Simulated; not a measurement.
# Sb: response to strain

Sb is deformed so: zz strain of +2 %. What stress and forces result, by LAPW, PAW and all-electron datasets made for the crystal?

Method: DFT PBEsol, scalar-relativistic.

## (1) Starting point

It takes space group Fm-3m (No. 225, cubic). The conventional cell has a = 4.610 Å, b = 4.610 Å, c = 4.610 Å, α = 90.00°, β = 90.00°, γ = 90.00°. Sb (site symmetry m-3m) is surrounded by 12 Sb at 3.26 Å.

As a file:

```cif
data_structure
_symmetry_space_group_name_H-M 'Fm-3m'
_symmetry_Int_Tables_number 225
_cell_length_a 4.6100
_cell_length_b 4.6100
_cell_length_c 4.6100
_cell_angle_alpha 90.000
_cell_angle_beta 90.000
_cell_angle_gamma 90.000
_cell_volume 97.97
loop_
_atom_site_label
_atom_site_type_symbol
_atom_site_symmetry_multiplicity
_atom_site_Wyckoff_symbol
_atom_site_fract_x
_atom_site_fract_y
_atom_site_fract_z
_atom_site_occupancy
Sb1 Sb 4 a 0.00000 0.00000 0.00000 1
```

The file gives the conventional cell by its symmetry; the runs use the cell typed in the input.

## (2) The deformed structure

Space group Fm-3m before, I4/mmm after.

## (3) LAPW, all electrons

Input file input.yaml:

```yaml
crystal:
  lattice:
    - [0.0, 2.305, 2.3511]
    - [2.305, 0.0, 2.3511]
    - [2.305, 2.305, 0.0]
  atoms:
    - { symbol: Sb, position: [0.0, 0.0, 0.0] }
kpoints:
  mp_grid: { grid: [12, 12, 12] }
  band_path:
    path:
      - [0.0, 0.0, 0.0]
      - [0.0, 0.5, 0.5]
      - [0.25, 0.75, 0.5]
      - [0.0, 0.5, 0.0]
      - [0.0, 0.0, 0.0]
      - [0.5, 0.5, 0.0]
      - [0.3701460977, 0.6298539023, 0.0]
      - [-0.3701460977, 0.3701460977, 0.0]
      - [0.0, 0.0, 0.0]
    npoints: 5
scf:
  occupations: { method: fermi_dirac, width: 0.05 }
hamiltonian:
  xc: pbesol
  pseudopotentials: { kind: all_electron, lapw: { basis_error: 0.001 } }
output:
  forces: true
  stress: true
  eigenvalues: true
```

Started as:

```
$ dft run input.yaml --threads 1 --pin off --max-ram 3072MiB --backend cpu --events-out ev --progress --plain --runs-dir out
```

Standard output (excerpt; [...] marks lines left out):

```text
LAPW: plane waves up to 6.663 Å⁻¹, error target 1.0e-3 eV per atom; small_component_spin mean_spin; Sb in spheres of 1.630 Å, 23 of its electrons in bands, Dirac shells []
[...]
Pseudopotentials: kind: all_electron
Pseudopotential: Sb, LAPW, valence charge 23, Koelling and Harmon's equation, gaussian nucleus
Functional definition: PBEsol
[...]
Crystal: 1 atoms, lattice volume = 24.983 Å³
Basis set: ecut = 169.1243684383782 eV, 137 PW (Γ), exchange–correlation at level 2
Bands: 16, of which v1, the nominal top of the filled ones, is band 12 counted from 1 (11 counted from 0)
Symmetry: 16 space group operations
Space group: I4/mmm (ITA 139), of the structure as read, at distance tolerance 2.9e-5 Å
k-points: 163 of 1728
[...]
SCF iter   1: F=—  HF=-176291.542714 eV  |F-HF|=—  |Δ(HF+E_count)|=         —  Δρ=4.72e-3  dr2=3.48e-3  ethr=1.49e-5  ⟨swp⟩=3.9  Hψ=19135  notcnv=0
[...]
SCF iter   7: F=-176291.532083 eV  HF=-176291.532083 eV  |F-HF|=2.62e-9  |Δ(HF+E_count)|=   2.41e-8  Δρ=8.84e-6  dr2=2.92e-8  ethr=1.22e-9  ⟨swp⟩=2.0  Hψ=7303  notcnv=0
[...]
NSCF: frozen V_eff on 41 k-points
SCF converged after 7 iterations
Free energy (F): -176291.532083 eV
[...]
E sigma→0 (E₀):  -176291.528778 eV
Entropy (-TS):   -0.006609 eV (-6.609 meV/atom)
Fermi energy:    16.013769 eV
[...]
--- Forces (eV/Å), atoms counted from 1 ---
  atom   1  Sb     0.00000000     0.00000000     0.00000000
[...]
--- Stress (GPa, compression-positive) ---
        3.365342       0.000000       0.000000
        0.000000       3.365342       0.000000
        0.000000       0.000000       4.084150
  P = ⅓ Tr σ = 3.6049 GPa (36.049 kbar)
--- Band table (eV; the first three rows and the last of 163) ---
  k-point 0: bands = ["-128.3223", "-81.3504", "-81.3479", "-81.3479", "-13.3117", "-13.3036", "-13.3036", "-13.2611", "-13.2502", "2.4117", "21.8273", "21.8273", "21.8402", "26.1194", "26.7355", "26.8629"]
[...]
```

Wall time 9.7 s (1 thread of Arm Neoverse V2, shared host); peak memory 0.31 GiB.

This run gives: pressure 3.60 GPa; no gap.

## (4) PAW with frozen cores

Input file input.yaml:

```yaml
crystal:
  lattice:
    - [0.0, 2.305, 2.3511]
    - [2.305, 0.0, 2.3511]
    - [2.305, 2.305, 0.0]
  atoms:
    - { symbol: Sb, position: [0.0, 0.0, 0.0] }
kpoints:
  mp_grid: { grid: [12, 12, 12] }
scf:
  occupations: { method: fermi_dirac, width: 0.05 }
hamiltonian:
  xc: pbesol
  pseudopotentials: { kind: paw }
output:
  forces: true
  stress: true
  eigenvalues: true
  efg: { contact_densities: true }
```

Started as:

```
$ dft run input.yaml --threads 1 --pin off --max-ram 3072MiB --backend cpu --events-out ev --progress --plain --runs-dir out
```

Standard output (excerpt; [...] marks lines left out):

```text
Sb: output.efg is read without spin–orbit coupling, which moves field gradients at and beside such atoms by some per cent and up to a factor of two; PAW files take it under magnetization.noncollinear and magnetization.spin_orbit
[...]
Pseudopotentials: kind: paw
Pseudopotential: Sb, paw, valence charge 15, recommended cutoff 420 eV (normal)
[... 1 set-up line as earlier in the session ...]
[...]
Crystal: 1 atoms, lattice volume = 24.983 Å³
Basis set: ecut = 420 eV, 531 PW (Γ), exchange–correlation on 48×48×48 points (8 copies of the dense FFT grid, shifted against one another)
Bands: 12, of which v1, the nominal top of the filled ones, is band 8 counted from 1 (7 counted from 0)
[... 2 set-up lines as earlier in the session ...]
k-points: 163 of 1728
[...]
SCF converged after 6 iterations
Free energy (F): -6407.804765 eV
[...]
E sigma→0 (E₀):  -6407.801457 eV
Entropy (-TS):   -0.006616 eV (-6.616 meV/atom)
Fermi energy:    12.827052 eV
[...]
--- Forces (eV/Å), atoms counted from 1 ---
  atom   1  Sb    -0.00000000     0.00000000     0.00000000
[...]
--- Stress (GPa, compression-positive) ---
        3.352189       0.000000       0.000000
        0.000000       3.352189      -0.000000
        0.000000       0.000000       4.076076
  P = ⅓ Tr σ = 3.5935 GPa (35.935 kbar)
--- PAW observables at the nuclei: V_zz in 10²¹ V/m², potentials from the cell's mean, atoms counted from 1 ---
  atom   1  Sb V_zz =    +0.351047   η = 0.0000   by run symmetry: allowed
            electrostatic potential = -8412.966539 V   contact ρ = 1348219.333579 e/Å³
--- Band table (eV; the first three rows and the last of 163) ---
  k-point 0: bands = ["-16.4967", "-16.4888", "-16.4888", "-16.4463", "-16.4352", "-0.7765", "18.6433", "18.6433", "18.6561", "22.9368", "23.5333", "23.6608"]
[...]
```

Wall time 3 s (1 thread of Arm Neoverse V2, shared host); peak memory 0.35 GiB.

In short: pressure 3.59 GPa; no gap; Vzz Sb 0.35 (η = 0.00) (10²¹ V/m²).

## (5) Datasets made for this crystal

Changes to input.yaml since step 4:

```diff
@@ -13,3 +13,3 @@
   xc: pbesol
-  pseudopotentials: { kind: paw }
+  pseudopotentials: { kind: all_electron, datasets: crystal }
 output:
```

Started as:

```
$ dft run input.yaml --threads 1 --pin off --max-ram 3072MiB --backend cpu --events-out ev --progress --plain --runs-dir out
```

Standard output (excerpt; [...] marks lines left out):

```text
[...]
Sb: output.efg is read without spin–orbit coupling, which moves field gradients at and beside such atoms by some per cent and up to a factor of two; PAW files take it under magnetization.noncollinear and magnetization.spin_orbit
[...]
[... 1 set-up line as earlier in the session ...]
Pseudopotential: Sb, paw, valence charge 15, recommended cutoff 180 eV (normal), Koelling and Harmon's equation, gaussian nucleus
[... 1 set-up line as earlier in the session ...]
[...]
Crystal: 1 atoms, lattice volume = 24.983 Å³
Basis set: ecut = 180 eV, 137 PW (Γ), exchange–correlation on 30×30×30 points (8 copies of the dense FFT grid, shifted against one another)
Bands: 7, of which v1, the nominal top of the filled ones, is band 3 counted from 1 (2 counted from 0)
[... 2 set-up lines as earlier in the session ...]
k-points: 163 of 1728
[...]
Fermi energy:    16.013738 eV
[...]
  The terms above E_closure are by the made datasets' own strengths, without shells solved beside the bands.
--- Forces (eV/Å), atoms counted from 1 ---
  atom   1  Sb    -0.00000000     0.00000000    -0.00000000
[...]
--- Stress (GPa, compression-positive) ---
        3.364841       0.000000       0.000000
        0.000000       3.364841       0.000000
        0.000000       0.000000       4.083128
  P = ⅓ Tr σ = 3.6043 GPa (36.043 kbar)
  It holds what live shells' own plane waves past their cutoff add
--- PAW observables at the nuclei: V_zz in 10²¹ V/m², potentials from the cell's mean, atoms counted from 1 ---
  atom   1  Sb V_zz =    +0.366280   η = 0.0000   by run symmetry: allowed
            electrostatic potential = -8410.996654 V   contact ρ = 1348090.875188 e/Å³
--- Band table (eV; the first three rows and the last of 163) ---
  k-point 0: bands = ["2.4117", "21.8273", "21.8273", "21.8402", "26.1193"]
[...]
```

It took 4.3 s on 1 thread of Arm Neoverse V2, shared host; peak memory 0.36 GiB.

Result: pressure 3.60 GPa; no gap; Vzz Sb 0.37 (η = 0.00) (10²¹ V/m²).

## (6) Side by side

Stress (GPa, compression positive):

```csv
method,xx,yy,zz,yz,xz,xy
LAPW,3.37,3.37,4.08,0.00,0.00,0.00
PAW,3.35,3.35,4.08,0.00,0.00,0.00
crystal datasets,3.36,3.36,4.08,0.00,0.00,0.00
```

```
          method  pressure (GPa)  Vzz Sb (10²¹ V/m²)  SCF cycles, all passes
            LAPW            3.60                   –                       7
             PAW            3.59                0.35                       6
crystal datasets            3.60                0.37                       6
```

## (7) What came out

```
                                 quantity                                           value
                                 pressure  LAPW 3.60, PAW 3.59, crystal datasets 3.60 GPa
largest shear or deviatoric stress (LAPW)                                        0.48 GPa
```

**Reading.** The largest part of the stress beyond the pressure is 0.48 GPa in size, in the zz component. No run of the undeformed cell stands beside it, so the pressure holds what the given cell had before the change. PAW: stress within 0.01 GPa of LAPW. Crystal datasets: stress within 0.01 GPa of LAPW. Spin-orbit coupling is left out, though the cell holds Sb; in elements this heavy it can shift bands and gaps by tenths of an eV.
